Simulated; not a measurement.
# LiFeAs (P4/nmm): the volume at zero pressure, part 3 of 4

Where does the pressure of LiFeAs (P4/nmm) vanish?

DFT r²SCAN, scalar-relativistic, plane waves, PAW. Earlier steps stand in the parts before.

## Step 4: Next volume, run 3

Input file input.yaml:

```yaml
crystal:
  lattice:
    - [3.6691954113, 0.0, 0.0]
    - [0.0, 3.6691954113, 0.0]
    - [0.0, 0.0, 6.5360532472]
  atoms:
    - { symbol: Li, position: [0.5, 0.0, 0.6548769979] }
    - { symbol: Li, position: [0.0, 0.5, 0.3451230021] }
    - { symbol: Fe, position: [0.0, 0.0, 0.0], spin: 2.96 }
    - { symbol: Fe, position: [0.5, 0.5, 0.0], spin: 2.96 }
    - { symbol: As, position: [0.5, 0.0, 0.2524737609] }
    - { symbol: As, position: [0.0, 0.5, 0.7475262391] }
basis:
  ecutwfc: 500
  ecutrho_ratio: 4
kpoints:
  mp_grid: { grid: [10, 10, 8] }
hamiltonian:
  xc: r2scan
scf:
  occupations: { method: gaussian, width: 0.05 }
output:
  forces: true
  stress: true
  eigenvalues: true
  populations: true
magnetization:
  spin_polarized: true
relax:
  f_tol: 0.01
  max_steps: 40
  cell: { stress_tol: 0.1, fix: [volume] }
```

The run is started by

```bash
$ dft run input.yaml --threads 2 --pin off --max-ram 5120MiB --backend cpu --events-out ev --progress --plain --runs-dir out
```

The program printed:

```text
Warning: RAYON_NUM_THREADS=2 ignored (pool sized by the plan → 2); use --threads N
Engine: dft, aarch64-unknown-linux-gnu
Pseudopotentials: kind: paw
Pseudopotential: Li, paw, valence charge 3, recommended cutoff 500 eV (meta_gga), Li.paw
Pseudopotential: Fe, paw, valence charge 16, recommended cutoff 500 eV (meta_gga), Fe.paw
Pseudopotential: As, paw, valence charge 15, recommended cutoff 500 eV (meta_gga), As.paw
Functional definition: r2SCAN
  parameter k0 = 0.174
  parameter k1 = 0.065
  parameter a1 = 4.9479
  exchange = r2scan_x(k0 = k0, k1 = k1, a1 = a1)
  correlation = r2scan_c
Crystal: 6 atoms, lattice volume = 87.995 Å³
Basis set: ecut = 500 eV, 2215 PW (Γ), exchange–correlation on 108×108×192 points (64 copies of the dense FFT grid, shifted against one another)
Bands: 45, of which v1, the nominal top of the filled ones, is band 34 counted from 1 (33 counted from 0)
Symmetry: 16 space group operations
Space group: P4/nmm (ITA 129), of the structure as read, at distance tolerance 4.4e-5 Å
Magnetic group: BNS 129.411 (UNI 1071), of the structure as read, at distance tolerance 4.4e-5 Å
k-points: 105 of 800
Non-local potential: Li, projectors of the file, l = 0: 3, l = 1: 2, l = 2: 1
Non-local potential: Fe, projectors of the file, l = 0: 3, l = 1: 2, l = 2: 3, l = 3: 1
Non-local potential: As, projectors of the file, l = 0: 2, l = 1: 2, l = 2: 3, l = 3: 1
PAW form: soft (Blöchl's): semilocal exchange-correlation on the pseudo side does not see the compensation charge
PAW frozen core: Fe, regenerated for the run's functional (the file was generated under x = pbe(κ = 0.804, μ = 0.2195149727645171), c = pbe(β = 0.06672455060314922))
PAW frozen core: As, regenerated for the run's functional (the file was generated under x = pbe(κ = 0.804, μ = 0.2195149727645171), c = pbe(β = 0.06672455060314922))
PAW one-centre angular grid: Li, 302 points (default); XC on 327 of its mesh's 2665 points in the sphere
PAW one-centre angular grid: Fe, 590 points (default); XC on 160 Gauss nodes
PAW one-centre angular grid: As, 590 points (default); XC on 160 Gauss nodes
Initial density: superposition of atomic densities (chi_scale 0.1, normalization cell, long waves kept (reshape's long-wave potential 0.10 eV rms))
Starting moments: Σ|m| = 5.92 μB on 2 of 6 sites
Initial wavefunctions: pseudopotential atomic-orbital guess
Functional: x = r2scan, c = r2scan; τ floored in thin density (d = 2e-4 eV/Å³)
SCF iter   1: F=—  HF=-19111.838387 eV  |F-HF|=—  |Δ(HF+E_count)|=         —  Δρ=4.01e-2 (↑4.01e-2 ↓2.50e-2)  dr2=5.64e0  dr2_τ=1.99e-2  dr2_m=2.38e-1  M=5.472 μB ∫|m|=5.896 μB  β_m=1.00  ethr=3.10e-3  ⟨swp⟩=6.0  Hψ=33537  notcnv=0  defer=13
Mixer restart at iter 1: flushing history
preconditioner: auto → Kerker (q_TF=auto, 2.614 Å⁻¹)  [metal: Δε(μ)=0.004 eV  Ē_g=8.904 eV  σ=0.050 eV  W_gap=0.05  n_scr=36 (ndim 8)  ℏωp=20.9 eV  f_vac=0.000  D(μ)=2.76/eV (n_scr^D=16)]
spin=Collinear: Kerker preconditioning applied to the charge; magnetization (m = ρ↑ − ρ↓) channel mixes plain (no charge-response kernel on spin).
SCF iter   2: F=—  HF=-19113.232070 eV  |F-HF|=—  |Δ(HF+E_count)|=    1.39e0  Δρ=2.01e-2 (↑1.70e-2 ↓2.01e-2)  dr2=3.31e0  dr2_τ=5.40e-3  dr2_m=5.95e-3  M=5.289 μB ∫|m|=5.924 μB  β_m=1.00  ethr=3.10e-3  ⟨swp⟩=2.2  Hψ=13445  notcnv=0  defer=979  κ⁻¹=1.0e0(r=1)
SCF iter   3: F=—  HF=-19114.049273 eV  |F-HF|=—  |Δ(HF+E_count)|=   8.17e-1  Δρ=1.11e-2 (↑1.11e-2 ↓8.72e-3)  dr2=1.32e0  dr2_τ=1.18e-3  dr2_m=7.10e-3  M=5.125 μB ∫|m|=5.911 μB  β_m=1.00  ethr=3.10e-3  ⟨swp⟩=2.5  Hψ=13078  notcnv=0  defer=979  κ⁻¹=9.2e-2(r=2)
SCF iter   4: F=—  HF=-19113.656212 eV  |F-HF|=—  |Δ(HF+E_count)|=   3.93e-1  Δρ=7.51e-3 (↑6.66e-3 ↓7.51e-3)  dr2=3.40e-1  dr2_τ=2.67e-3  dr2_m=9.60e-4  M=5.049 μB ∫|m|=5.813 μB  β_m=1.00  ethr=1.94e-3  ⟨swp⟩=2.7  Hψ=13645  notcnv=0  defer=947  κ⁻¹=1.3e-2(r=3)
SCF iter   5: F=—  HF=-19113.664848 eV  |F-HF|=—  |Δ(HF+E_count)|=   8.64e-3  Δρ=5.85e-3 (↑5.27e-3 ↓5.85e-3)  dr2=1.10e-1  dr2_τ=5.79e-4  dr2_m=1.40e-3  M=5.060 μB ∫|m|=5.764 μB  β_m=1.00  ethr=5.00e-4  ⟨swp⟩=2.9  Hψ=14069  notcnv=0  defer=947  κ⁻¹=3.6e-3(r=4)
SCF iter   6: F=—  HF=-19113.890636 eV  |F-HF|=—  |Δ(HF+E_count)|=         —  Δρ=2.74e-3 (↑2.48e-3 ↓2.74e-3)  dr2=1.66e-2  dr2_τ=9.30e-5  dr2_m=2.15e-3  M=5.162 μB ∫|m|=5.882 μB  β_m=1.00  ethr=1.62e-4  ⟨swp⟩=3.0  Hψ=20045  notcnv=0  defer=954
Mixer restart at iter 6: flushing history
SCF iter   7: F=—  HF=-19113.899429 eV  |F-HF|=—  |Δ(HF+E_count)|=   8.79e-3  Δρ=1.98e-3 (↑1.63e-3 ↓1.98e-3)  dr2=1.31e-2  dr2_τ=4.40e-5  dr2_m=5.00e-4  M=5.184 μB ∫|m|=5.914 μB  β_m=1.00  ethr=2.45e-5  ⟨swp⟩=2.0  Hψ=11749  notcnv=0  defer=943  κ⁻¹=1.0e0(r=1)
SCF iter   8: F=—  HF=-19113.913323 eV  |F-HF|=—  |Δ(HF+E_count)|=   1.39e-2  Δρ=1.01e-3 (↑1.01e-3 ↓9.19e-4)  dr2=5.83e-3  dr2_τ=1.10e-5  dr2_m=4.95e-5  M=5.229 μB ∫|m|=5.957 μB  β_m=1.00  ethr=1.92e-5  ⟨swp⟩=2.0  Hψ=15558  notcnv=0  defer=943  κ⁻¹=2.4e-1(r=2)
SCF iter   9: F=—  HF=-19113.917103 eV  |F-HF|=—  |Δ(HF+E_count)|=   3.78e-3  Δρ=8.78e-4 (↑5.24e-4 ↓8.78e-4)  dr2=2.22e-3  dr2_τ=1.14e-5  dr2_m=7.58e-5  M=5.277 μB ∫|m|=5.991 μB  β_m=1.00  ethr=8.57e-6  ⟨swp⟩=2.0  Hψ=17940  notcnv=0  defer=943  κ⁻¹=6.8e-3(r=3)
SCF iter  10: F=—  HF=-19113.917682 eV  |F-HF|=—  |Δ(HF+E_count)|=   5.79e-4  Δρ=4.18e-4 (↑3.56e-4 ↓4.18e-4)  dr2=1.23e-3  dr2_τ=3.14e-6  dr2_m=2.79e-6  M=5.268 μB ∫|m|=5.982 μB  β_m=1.00  ethr=3.26e-6  ⟨swp⟩=1.2  Hψ=9490  notcnv=0  defer=943  κ⁻¹=5.5e-3(r=4)
SCF iter  11: F=—  HF=-19113.917352 eV  |F-HF|=—  |Δ(HF+E_count)|=   3.31e-4  Δρ=2.76e-4 (↑2.65e-4 ↓2.76e-4)  dr2=3.00e-4  dr2_τ=2.12e-6  dr2_m=2.84e-6  M=5.269 μB ∫|m|=5.988 μB  β_m=1.00  ethr=1.82e-6  ⟨swp⟩=2.0  Hψ=14322  notcnv=0  defer=943  κ⁻¹=1.2e-3(r=5)
SCF iter  12: F=—  HF=-19113.917952 eV  |F-HF|=—  |Δ(HF+E_count)|=   6.00e-4  Δρ=1.82e-4 (↑1.82e-4 ↓1.22e-4)  dr2=4.96e-5  dr2_τ=3.77e-7  dr2_m=5.10e-6  M=5.265 μB ∫|m|=5.988 μB  β_m=1.00  ethr=4.41e-7  ⟨swp⟩=2.0  Hψ=17306  notcnv=0  defer=943  κ⁻¹=4.3e-4(r=6)
SCF iter  13: F=—  HF=-19113.918000 eV  |F-HF|=—  |Δ(HF+E_count)|=   4.89e-5  Δρ=6.09e-5 (↑6.09e-5 ↓4.77e-5)  dr2=4.68e-6  dr2_τ=8.18e-8  dr2_m=6.95e-7  M=5.269 μB ∫|m|=5.988 μB  β_m=1.00  ethr=7.29e-8  ⟨swp⟩=2.2  Hψ=15033  notcnv=0  defer=943  κ⁻¹=2.3e-4(r=7)
SCF iter  14: F=—  HF=-19113.918000 eV  |F-HF|=—  |Δ(HF+E_count)|=   9.31e-7  Δρ=3.01e-5 (↑2.90e-5 ↓3.01e-5)  dr2=1.92e-6  dr2_τ=1.85e-8  dr2_m=1.86e-8  M=5.270 μB ∫|m|=5.987 μB  β_m=1.00  ethr=6.89e-9  ⟨swp⟩=2.0  Hψ=16599  notcnv=0  defer=943  κ⁻¹=4.8e-5(r=8)
SCF iter  15: F=—  HF=-19113.917997 eV  |F-HF|=—  |Δ(HF+E_count)|=   2.98e-6  Δρ=1.67e-5 (↑1.66e-5 ↓1.67e-5)  dr2=7.29e-7  dr2_τ=4.13e-9  dr2_m=2.23e-8  M=5.270 μB ∫|m|=5.988 μB  β_m=1.00  ethr=2.83e-9  ⟨swp⟩=2.0  Hψ=16595  notcnv=0  defer=943  κ⁻¹=1.7e-5(r=8)
SCF iter  16: F=—  HF=-19113.917998 eV  |F-HF|=—  |Δ(HF+E_count)|=   1.30e-6  Δρ=1.56e-5 (↑8.37e-6 ↓1.56e-5)  dr2=4.44e-7  dr2_τ=2.49e-9  dr2_m=2.45e-8  M=5.269 μB ∫|m|=5.988 μB  β_m=1.00  ethr=1.07e-9  ⟨swp⟩=2.0  Hψ=15762  notcnv=0  defer=943  κ⁻¹=3.2e-6(r=8)
SCF iter  17: F=—  HF=-19113.917997 eV  |F-HF|=—  |Δ(HF+E_count)|=   3.96e-7  Δρ=7.86e-6 (↑7.86e-6 ↓4.96e-6)  dr2=6.61e-8  dr2_τ=9.33e-10  dr2_m=1.44e-8  M=5.269 μB ∫|m|=5.988 μB  β_m=1.00  ethr=6.54e-10  ⟨swp⟩=2.0  Hψ=12323  notcnv=0  defer=943  κ⁻¹=6.5e-6(r=8)
SCF iter  18: F=—  HF=-19113.917997 eV  |F-HF|=—  |Δ(HF+E_count)|=   3.93e-8  Δρ=4.49e-6 (↑4.49e-6 ↓3.72e-6)  dr2=2.86e-8  dr2_τ=5.20e-10  dr2_m=2.87e-9  M=5.269 μB ∫|m|=5.988 μB  β_m=1.00  ethr=9.72e-11  ⟨swp⟩=2.0  Hψ=14473  notcnv=0  defer=943  κ⁻¹=8.4e-6(r=8)
SCF iter  19: F=-19113.917997 eV  HF=-19113.917997 eV  |F-HF|=6.05e-9  |Δ(HF+E_count)|=   1.37e-8  Δρ=2.08e-6 (↑2.08e-6 ↓2.00e-6)  dr2=2.44e-9  dr2_τ=9.99e-11  dr2_m=1.82e-9  M=5.269 μB ∫|m|=5.988 μB  ethr=4.20e-11  ⟨swp⟩=8.5  Hψ=41495  notcnv=0
SCF 1 converged in 19 iterations: F = -19113.917997 eV  dr2 = 2.44e-9
relax step   1: F+E_penalty+E_count = -19113.91799744 eV  Δ(F+E_penalty+E_count) = +0.000e0 eV  max|allowed force component| = 5.730e-2 eV/Å  Δτ_max = 0.0000 Å  P = +0.708 GPa  Ω = 87.995 Å³  fix = [volume]  reactions: volume +0.708 GPa  (19 SCF iters, dr2 threshold 1.00e-7 eV, accepted)
[... 16 lines left out ...]
relax step   2: F+E_penalty+E_count = -19113.91838249 eV  Δ(F+E_penalty+E_count) = -3.851e-4 eV  max|allowed force component| = 1.706e-2 eV/Å  Δτ_max = 0.0046 Å  P = +0.796 GPa  Ω = 87.995 Å³  fix = [volume]  reactions: volume +0.796 GPa  (10 SCF iters, dr2 threshold 2.05e-7 eV, accepted)
[... 13 lines left out ...]
relax step   3: F+E_penalty+E_count = -19113.91841571 eV  Δ(F+E_penalty+E_count) = -3.322e-5 eV  max|allowed force component| = 4.658e-4 eV/Å  Δτ_max = 0.0019 Å  P = +0.833 GPa  Ω = 87.995 Å³  energy of the carried Pulay correction = +1.359e-17 eV  fix = [volume]  reactions: volume +0.833 GPa  (10 SCF iters, dr2 threshold 1.82e-8 eV, accepted)
[... 13 lines left out ...]
relax step   4: F+E_penalty+E_count = -19113.91842419 eV  Δ(F+E_penalty+E_count) = -8.477e-6 eV  max|allowed force component| = 4.478e-4 eV/Å  Δτ_max = 0.0000 Å  P = +0.833 GPa  Ω = 87.995 Å³  fix = [volume]  reactions: volume +0.833 GPa  stress off target by 1.80e-3 GPa on what of the cell is left free  SCF on the basis re-selected at this cell (its energy is not comparable with the rows above)  (9 SCF iters)
basis re-selected at this cell: Δ(F+E_penalty+E_count) = -8.477e-6 eV, ΔP = +0.000 GPa vs the last step (what re-selecting the basis moved, of the pressure what is left beyond the Pulay correction that the steps carried, after the strain that the cell walked since its last selection, with what the two solves' SCF thresholds leave and, on support functions, any second-order correction that the steps lacked; it is no measure of the basis error at this ecutwfc). This SCF's stress stands 1.80e-3 GPa from its target on what of the cell is left free (relax.cell.stress_tol is 1.00e-1 GPa) and its largest allowed force component is 4.48e-4 eV/Å (relax.f_tol is 1.00e-2 eV/Å): within both
SCF converged after 9 iterations
Stability not checked: this state was not tested for a lower state beside it, because the mixer in use, unlike msr1, does not test its closes by its own steps (another_mixer; see scf.mixing.algorithm and scf.lower_state_search)
Magnetization: 5.2459 μB (36.6229 up, 31.3771 down)
Absolute magnetization: 5.9692 μB (∫|ρ↑−ρ↓|, with the PAW one-centre terms)
Spin contamination: 0.3068 ħ² per cell (⟨S²⟩ above its minimum at these occupations)
Per-site moments (μB) at R_I (Å): [(-0.007482285493736892, 1.0881724429455215), (-0.0074822854937362845, 1.0881724429455217), (2.7103918111120175, 1.0163927373314352), (2.7103918111120175, 1.0163927373314352), (-0.061898189198261566, 1.0163927373314352), (-0.06189818919826109, 1.0163927373314352)]
Free energy (F): -19113.918424 eV
Harris-Foulkes:  -19113.918424 eV  (|F-HF|=2.18e-11)
Internal energy: -19113.914229 eV  (E = F + TS)
E sigma→0 (E₀):  -19113.916327 eV
Entropy (-TS):   -0.004195 eV (-0.699 meV/atom)
Fermi energy:    10.614403 eV
--- Per-component energies (eV) ---
  E_band       = -1324.126684
  E_kinetic    = 950.584888
  E_local      = -11144.145727  (includes V_loc(G=0)·N_el)
  E_nonlocal   = -956.552911
  E_hartree    = 5282.874043
  E_xc         = -396.515439
  E_vxc        = -535.752546  (∫ρ·V_xc dr)
  E_paw        = -6499.640335  (= ΣΔE_a)
  E_vpaw       = -238.856754  (= ΣTr[D̂ρ^β])
  E_aug_tail   = 0.000324  (compensation charges beyond the density's cutoff)
  E_vtau       = 34.848653  (kinetic-family band-sum trace: ∫τ·v_τ [+ j·A + Jᵃ·Aᵃ] dr)
  E_ewald      = -6347.025307
  E_core_change = -3.493765  (= ΣΔE_core)
  E_smearing   = -0.004195  (= −TS)
  E_closure    = -0.000000  (closes the sum)
  Σ components = -19113.918424   (vs F -19113.918424, Δ=0.00e0)
--- Forces (eV/Å), atoms counted from 1 ---
  atom   1  Li     0.00000000     0.00000000    -0.00044784
  atom   2  Li     0.00000000     0.00000000     0.00044784
  atom   3  Fe     0.00000000     0.00000000     0.00000000
  atom   4  Fe     0.00000000     0.00000000     0.00000000
  atom   5  As     0.00000000     0.00000000     0.00012482
  atom   6  As     0.00000000     0.00000000    -0.00012482
  max |Σ_I F_I| component: 0.00e0 eV/Å
--- Stress (GPa, compression-positive) ---
        0.832496      -0.000000       0.000000
       -0.000000       0.832496       0.000000
        0.000000       0.000000       0.835192
  P = ⅓ Tr σ = 0.8334 GPa (8.334 kbar)
--- Band table (eV; the first three rows and the last of 210) ---
  k-point 0 ↑: bands = ["-81.7888", "-81.7546", "-46.5508", "-46.5508", "-46.4937", "-46.4597", "-46.4039", "-46.4039", "-36.7622", "-36.7564", "-25.2979", "-25.2965", "-25.2879", "-25.2876", "-25.2699", "-25.2699", "-25.2697", "-25.2697", "-25.2536", "-25.2533", "-2.1995", "-0.9156", "4.3377", "5.3085", "6.1131", "6.1131", "6.4756", "7.4653", "7.7728", "7.7728", "7.9506", "8.4156", "9.5641", "9.5641", "9.6913", "10.7851", "12.4717", "12.4717", "14.0754", "15.6175", "15.8840", "16.6113", "16.7891", "16.7891", "17.7787"]
[... 3 lines left out ...]
--- Relaxed structure (3 steps of the walk, 3 accepted, 1 SCFs on fresh bases) ---
  F+E_penalty+E_count = -19113.91842419 eV   max|allowed force component| = 4.478e-4 eV/Å   (the final SCF, on the basis selected at the relaxed cell)
  cell:  # Å, volume = 87.9949 Å³
    - [3.6658988329222826, -3.9719055656267376e-35, 0.0]
    - [-3.9719055656267376e-35, 3.6658988329222826, 0.0]
    - [0.0, 0.0, 6.547813691633147]
  atoms:
    - { symbol: Li, position: [0.5, -6.40736847758083e-39, 0.6543648029826167] }
    - { symbol: Li, position: [-8.116000071601716e-38, 0.5, 0.34563519701738327] }
    - { symbol: Fe, position: [4.698736883558857e-38, 6.407368477580258e-39, -5.529341798380694e-21] }
    - { symbol: Fe, position: [0.5, 0.5, -5.529341798380473e-21] }
    - { symbol: As, position: [0.5, -6.40736847758083e-39, 0.2514831809152534] }
    - { symbol: As, position: [3.417263188042775e-38, 0.5, 0.7485168190847467] }
--- Löwdin populations: 6 sites ---
  site symbol       q [e]    m [muB]
     0     Li      2.3958    -0.0184
     1     Li      2.3958    -0.0184
     2     Fe     15.4215     2.7273
     3     Fe     15.4215     2.7273
     4     As     15.8700    -0.0309
     5     As     15.8700    -0.0309
  spilling = 0.009197 (of n_electrons = 68.000000)
```

Wall time 4.4 min (2 threads of Arm Neoverse V2, shared host); peak memory 1.1 GiB.

How the relaxation went:

| step | energy from step 1 (meV/atom) | largest force component (eV/Å) | pressure (GPa) | volume (Å³/atom) |
| --- | --- | --- | --- | --- |
| 1 | 0.0 | 0.057 | 0.71 | 14.666 |
| 2 | -0.1 | 0.017 | 0.80 | 14.666 |
| 3 | -0.1 | 0.000 | 0.83 | 14.666 |
| 4 | -0.1 | 0.000 | 0.83 | 14.666 |

Step 1 is the start. Step 4 repeats the geometry before it on a plane-wave basis chosen anew for the final cell, which leaves the energy as it was. The run keeps the 16 symmetry operations that it found, so it can't reach a distortion that breaks them.

Result: volume 14.666 Å³/atom, pressure 0.83 GPa, no gap, moments in the atoms' spheres Fe 2.71; As -0.06 μB.

(Part 3 of 4 ends here.)
